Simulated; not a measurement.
**GaN2H (triplet): correlated methods under varied settings at a displaced geometry (v2)**

What do other methods and options give for GaN2H (triplet) at this geometry, and how long do they take?

Program: an electronic-structure code, Gaussian basis. Level of theory: the settings change from run to run. These are calculated values, not measurements.

35 further runs of the same task are left out: 9 for a known fault of the program, 9 that didn't finish, 17 set aside as unsound or not needed.

**1. The geometry**

The geometry is a PBE0/def2-TZVP stationary point (not a proven minimum) with its atoms shifted at random (size 0.100 Å). No spin-orbit coupling is included. The filled d shell of Ga may be among the frozen orbitals whatever the setting's name suggests; the logs give the count.

4 atoms, charge 0, spin multiplicity 3.

Atoms are counted from 1 here; the program's logs count them from 0.

Bond lengths: Ga1–N2 1.965 Å, Ga1–H4 1.511 Å, N2–N3 1.132 Å. Angles: N2–Ga1–H4 109.4°, Ga1–N2–N3 167.0°.

**2. NEVPT2(4,6)/6-31G**

File in.yaml:

```yaml
crystal:
  periodic: [false, false, false]
  atoms:
    - {symbol: Ga, position_ang: [0.035958, -0.037844, 0.707358]}
    - {symbol: N, position_ang: [-0.128916, 0.100794, -1.245630]}
    - {symbol: N, position_ang: [-0.052296, -0.009337, -2.369862]}
    - {symbol: H, position_ang: [0.030813, 1.346871, 1.311604]}
basis:
  gaussian: {orbitals: 6-31G}
magnetization: {spin_polarized: false, initial_magnetization: 2}
correlation: {method: sc_nevpt2, electrons: outside_noble_gas, active_space: {window: {electrons: 4, orbitals: 6}, states: [{multiplicity: 3, weights: [0.5, 1, 1]}], root: 0}}
scf: {lower_state_search: light}
output: {forces: true}
```

On the command line:

```bash
$ dft run in.yaml --threads 1 --pin off --events-out ev --progress --plain --max-ram 2393MiB
```

The program printed, cut to the lines that bear on the results:

```text
Functional definition: HF
  name "HF"
  cite "Fock, Z. Phys. 61, 126 (1930) doi:10.1007/BF01340294"
  parent pbe
[...]
937 factors; integrals over basis functions are off by at most 8.6e-8 eV
[...]
mean field -55301.16281112 eV, -2032.2802488341 hartree, gradient 2.8e-6 eV, S^2 2.000000; 5 other end points of the search recorded, 0 dependent functions left out
reference -55301.16281112 eV, -2032.2802488341 hartree; 24, 22 occupied and 25, 27 virtual orbitals, 937 factors
state -55301.82657720 eV, -2032.3046417878 hartree
state -55301.14601179 eV, -2032.2796314703 hartree
state -55299.62030406 eV, -2032.2235627452 hartree
state -55301.82657720 eV, -2032.3046417878 hartree; corrected -55308.28070437 eV, -2032.5418265864 hartree
state -55301.14601179 eV, -2032.2796314703 hartree; corrected -55306.55346423 eV, -2032.4783516820 hartree
state -55299.62030406 eV, -2032.2235627452 hartree; corrected -55305.84781663 eV, -2032.4524196112 hartree
[...]
Total energy: -55308.28070437 eV, -2032.5418265864 hartree
Atom 0 at     0.035958    -0.037844     0.707358 Å, force    -0.099045    -1.102272     0.045610 eV/Å
Atom 1 at    -0.128916     0.100794    -1.245630 Å, force     0.262114     0.273065     2.783445 eV/Å
Atom 2 at    -0.052296    -0.009337    -2.369862 Å, force    -0.118525    -0.247476    -3.251985 eV/Å
Atom 3 at     0.030813     1.346871     1.311604 Å, force    -0.044544     1.076683     0.422930 eV/Å
Dipole moment:     0.012646    -0.057578     0.003712 e Å
```

Wall time 7.5 s (1 thread of Arm Neoverse V2, shared host).

From the report: 225 determinants; active occupations (of the averaged states) 1.93, 0.98, 0.42, 0.41, 0.25, 0.01.

**3. MP2 on ROHF/cc-pVDZ**

File in.yaml:

```yaml
crystal:
  periodic: [false, false, false]
  atoms:
    - {symbol: Ga, position_ang: [0.035958, -0.037844, 0.707358]}
    - {symbol: N, position_ang: [-0.128916, 0.100794, -1.245630]}
    - {symbol: N, position_ang: [-0.052296, -0.009337, -2.369862]}
    - {symbol: H, position_ang: [0.030813, 1.346871, 1.311604]}
basis:
  gaussian: {orbitals: cc-pVDZ}
magnetization: {spin_polarized: false, initial_magnetization: 2}
correlation: {method: mp2, electrons: outside_noble_gas}
output: {forces: true}
```

The command is unchanged.

The program printed, cut to the lines that bear on the results:

```text
Functional definition: HF
  name "HF"
  cite "Fock, Z. Phys. 61, 126 (1930) doi:10.1007/BF01340294"
  parent pbe
[...]
642 factors; integrals over basis functions are off by at most 7.8e-4 eV
[...]
mean field -55311.09182209 eV, -2032.6451332571 hartree, gradient 2.7e-6 eV, S^2 2.000000; 3 other end points of the search recorded, 0 dependent functions left out
[...]
16 core orbitals not correlated, not the lowest: weight in the atoms' cores, before any rotation towards them, 0.987 or more for the frozen orbitals, at most 0.009 for the correlated occupied ones
reference -55311.09182209 eV, -2032.6451332571 hartree; 8, 6 occupied and 36, 38 virtual orbitals, 642 factors
second order -9.99063946 eV of doubles, -0.03551394 eV of singles
[...]
Total energy: -55321.11797549 eV, -2033.0135875985 hartree
Atom 0 at     0.035958    -0.037844     0.707358 Å, force     0.003407    -1.058358     0.575769 eV/Å
Atom 1 at    -0.128916     0.100794    -1.245630 Å, force     0.080372     0.217823     1.067824 eV/Å
Atom 2 at    -0.052296    -0.009337    -2.369862 Å, force    -0.056132    -0.138333    -2.005310 eV/Å
Atom 3 at     0.030813     1.346871     1.311604 Å, force    -0.027647     0.978868     0.361718 eV/Å
Dipole moment:     0.002762    -0.046513    -0.138452 e Å
```

Run time: 3.6 s. Hardware: 1 thread of Arm Neoverse V2, shared host.

**4. CCSD on UHF/cc-pVDZ**

in.yaml, as its differences from that of step 3:

```diff
@@ -9,4 +9,5 @@
   gaussian: {orbitals: cc-pVDZ}
-magnetization: {spin_polarized: false, initial_magnetization: 2}
-correlation: {method: mp2, electrons: outside_noble_gas}
+magnetization: {spin_polarized: true, initial_magnetization: 2}
+hamiltonian: {pseudopotentials: {relativity: scalar}}
+correlation: {method: ccsd, electrons: outside_noble_gas}
 output: {forces: true}
```

Launched as before.

The program printed, cut to the lines that bear on the results:

```text
Functional definition: HF
  name "HF"
  cite "Fock, Z. Phys. 61, 126 (1930) doi:10.1007/BF01340294"
  parent pbe
[...]
640 factors; integrals over basis functions are off by at most 7.9e-4 eV
[...]
mean field -55721.96310586 eV, -2047.7443744373 hartree, gradient 2.3e-6 eV, S^2 2.168226; 3 other end points of the search recorded, 0 dependent functions left out
determinant -55721.96310586 eV, -2047.7443744373 hartree, with singles and doubles -55732.07952461 eV, -2048.1161459691 hartree
determinant -55720.79961041 eV, -2047.7016167679 hartree, with singles and doubles -55730.41261202 eV, -2048.0548880615 hartree
16 core orbitals not correlated, not the lowest: weight in the atoms' cores, before any rotation towards them, 0.987 or more for the frozen orbitals, at most 0.009 for the correlated occupied ones
reference -55721.96310586 eV, -2047.7443744373 hartree; 8, 6 occupied and 36, 38 virtual orbitals, 640 factors
second order -9.32537476 eV of doubles, -0.00000000 eV of singles
cycle   1  -10.11683759 eV  change   -4.2e-4 eV  update   2.7e-3
[...]
cycle  14  -10.11969765 eV  change   -1.2e-6 eV  update   4.2e-7
[...]
Total energy: -55732.08280351 eV, -2048.1162664665 hartree
Relativity: scalar
Atom 0 at     0.035958    -0.037844     0.707358 Å, force     0.012244    -1.081376     0.610690 eV/Å
Atom 1 at    -0.128916     0.100794    -1.245630 Å, force     0.218770     0.030035    -1.208494 eV/Å
Atom 2 at    -0.052296    -0.009337    -2.369862 Å, force    -0.202079     0.061811     0.229455 eV/Å
Atom 3 at     0.030813     1.346871     1.311604 Å, force    -0.028935     0.989530     0.368349 eV/Å
Dipole moment:     0.003011    -0.036329    -0.141864 e Å
```

It took 11 s on 1 thread of Arm Neoverse V2, shared host.

From the report: ⟨S²⟩ of the determinant 2.168 (pure triplet: 2.00); correlation -10.1197 eV; T1 0.041; largest double amplitude 0.08.

**5. HF/STO-3G**

File in.yaml:

```yaml
crystal:
  periodic: [false, false, false]
  atoms:
    - {symbol: Ga, position_ang: [0.035958, -0.037844, 0.707358]}
    - {symbol: N, position_ang: [-0.128916, 0.100794, -1.245630]}
    - {symbol: N, position_ang: [-0.052296, -0.009337, -2.369862]}
    - {symbol: H, position_ang: [0.030813, 1.346871, 1.311604]}
basis:
  gaussian: {orbitals: STO-3G}
magnetization: {spin_polarized: false, initial_magnetization: 2}
hamiltonian: {xc: hf}
scf: {lower_state_search: light}
output: {orbitals: {seedname: orbitals}}
```

The command is unchanged.

The program printed, cut to the lines that bear on the results:

```text
Functional definition: HF
  name "HF"
  cite "Fock, Z. Phys. 61, 126 (1930) doi:10.1007/BF01340294"
  parent pbe
[...]
326 factors; integrals over basis functions are off by at most 4.7e-5 eV
[...]
mean field -54667.99787014 eV, -2009.0118664279 hartree, gradient 1.8e-6 eV, S^2 2.000000; 2 other end points of the search recorded, 0 dependent functions left out
reference -54667.99787014 eV, -2009.0118664279 hartree; 24, 22 occupied and 5, 7 virtual orbitals, 326 factors
Total energy: -54667.99787014 eV, -2009.0118664279 hartree
```

Run time: 1.1 s. Hardware: 1 thread of Arm Neoverse V2, shared host.

**6. CCSD on UHF/cc-pVDZ**

in.yaml, as its differences from that of step 5:

```diff
@@ -8,6 +8,4 @@
 basis:
-  gaussian: {orbitals: STO-3G}
-magnetization: {spin_polarized: false, initial_magnetization: 2}
-hamiltonian: {xc: hf}
-scf: {lower_state_search: light}
-output: {orbitals: {seedname: orbitals}}
+  gaussian: {orbitals: cc-pVDZ}
+magnetization: {spin_polarized: true, initial_magnetization: 2}
+correlation: {method: ccsd, electrons: outside_noble_gas}
```

The command is unchanged.

The program printed, cut to the lines that bear on the results:

```text
Functional definition: HF
  name "HF"
  cite "Fock, Z. Phys. 61, 126 (1930) doi:10.1007/BF01340294"
  parent pbe
[...]
642 factors; integrals over basis functions are off by at most 7.8e-4 eV
[...]
mean field -55311.32043186 eV, -2032.6535345115 hartree, gradient 2.5e-6 eV, S^2 2.166855; 3 other end points of the search recorded, 0 dependent functions left out
determinant -55311.32043186 eV, -2032.6535345115 hartree, with singles and doubles -55321.42599279 eV, -2033.0249070256 hartree
determinant -55310.17050915 eV, -2032.6112756310 hartree, with singles and doubles -55319.77217919 eV, -2032.9641304970 hartree
16 core orbitals not correlated, not the lowest: weight in the atoms' cores, before any rotation towards them, 0.987 or more for the frozen orbitals, at most 0.009 for the correlated occupied ones
reference -55311.32043186 eV, -2032.6535345115 hartree; 8, 6 occupied and 36, 38 virtual orbitals, 642 factors
second order -9.31734608 eV of doubles, -0.00000000 eV of singles
cycle   1  -10.10600128 eV  change   -4.4e-4 eV  update   2.8e-3
[...]
cycle  10  -10.10889604 eV  change    2.2e-6 eV  update   9.8e-6
Total energy: -55321.42932790 eV, -2033.0250295889 hartree
```

Wall time 6.5 s (1 thread of Arm Neoverse V2, shared host).

From the report: ⟨S²⟩ of the determinant 2.167 (pure triplet: 2.00); correlation -10.1089 eV; T1 0.041; largest double amplitude 0.08.

**7. CCSD(T) on ROHF/cc-pVDZ**

in.yaml, as its differences from that of step 6:

```diff
@@ -9,3 +9,4 @@
   gaussian: {orbitals: cc-pVDZ}
-magnetization: {spin_polarized: true, initial_magnetization: 2}
-correlation: {method: ccsd, electrons: outside_noble_gas}
+magnetization: {spin_polarized: false, initial_magnetization: 2}
+correlation: {method: ccsd_t, electrons: outside_noble_gas, diis_vectors: 1}
+output: {forces: true}
```

Launched as before.

The program printed, cut to the lines that bear on the results:

```text
Functional definition: HF
  name "HF"
  cite "Fock, Z. Phys. 61, 126 (1930) doi:10.1007/BF01340294"
  parent pbe
[...]
642 factors; integrals over basis functions are off by at most 7.8e-4 eV
[...]
mean field -55311.09182209 eV, -2032.6451332571 hartree, gradient 2.7e-6 eV, S^2 2.000000; 4 other end points of the search recorded, 0 dependent functions left out
[...]
determinant -55311.09182209 eV, -2032.6451332571 hartree, with singles and doubles -55321.40575171 eV, -2033.0241631799 hartree
determinant -55309.95991089 eV, -2032.6035362877 hartree, with singles and doubles -55319.75526745 eV, -2032.9635090018 hartree
16 core orbitals not correlated, not the lowest: weight in the atoms' cores, before any rotation towards them, 0.987 or more for the frozen orbitals, at most 0.009 for the correlated occupied ones
reference -55311.09182209 eV, -2032.6451332571 hartree; 8, 6 occupied and 36, 38 virtual orbitals, 642 factors
second order -9.99063946 eV of doubles, -0.03551394 eV of singles
cycle   1  -10.31304635 eV  change    8.8e-4 eV  update   1.8e-3
[...]
cycle  25  -10.31314993 eV  change   -1.2e-7 eV  update   6.2e-7
perturbative correction -0.42560413 eV, -0.0156406635 hartree
[...]
Total energy: -55321.83057615 eV, -2033.0397751901 hartree
Atom 0 at     0.035958    -0.037844     0.707358 Å, force     0.014418    -1.197222     0.599213 eV/Å
Atom 1 at    -0.128916     0.100794    -1.245630 Å, force     0.157775     0.115345    -0.345139 eV/Å
Atom 2 at    -0.052296    -0.009337    -2.369862 Å, force    -0.143227    -0.027251    -0.684590 eV/Å
Atom 3 at     0.030813     1.346871     1.311604 Å, force    -0.028965     1.109128     0.430515 eV/Å
Dipole moment:     0.002370    -0.038630    -0.145420 e Å
```

Wall time 13 s (1 thread of Arm Neoverse V2, shared host).

From the report: correlation -10.7388 eV; T1 0.022; largest double amplitude 0.08.

**8. The runs in one table**

```
                                        level         correlated  functions  energy (eV)   time
NEVPT2(4,6)/6-31G (lowest root of an average)  outside noble gas         49  -55308.2807  7.5 s
                          MP2 on ROHF/cc-pVDZ  outside noble gas         60  -55321.1180  3.6 s
         CCSD on UHF/cc-pVDZ (relativity set)  outside noble gas         60  -55732.0828   11 s
                                    HF/STO-3G                            29  -54667.9979  1.1 s
                          CCSD on UHF/cc-pVDZ  outside noble gas         60  -55321.4293  6.5 s
                      CCSD(T) on ROHF/cc-pVDZ  outside noble gas         60  -55321.8306   13 s
```

**9. What came out**

| quantity | value |
| --- | --- |
| runs | 6 |
| quickest | HF/STO-3G, 1.1 s |
| slowest | CCSD(T) on ROHF/cc-pVDZ, 13 s |

**Reading.** Total energies in different bases, with other cores or another treatment of relativity can't be set against each other. CCSD(T) on ROHF/cc-pVDZ took 11 times as long as HF/STO-3G; the jobs differ in more than the method.
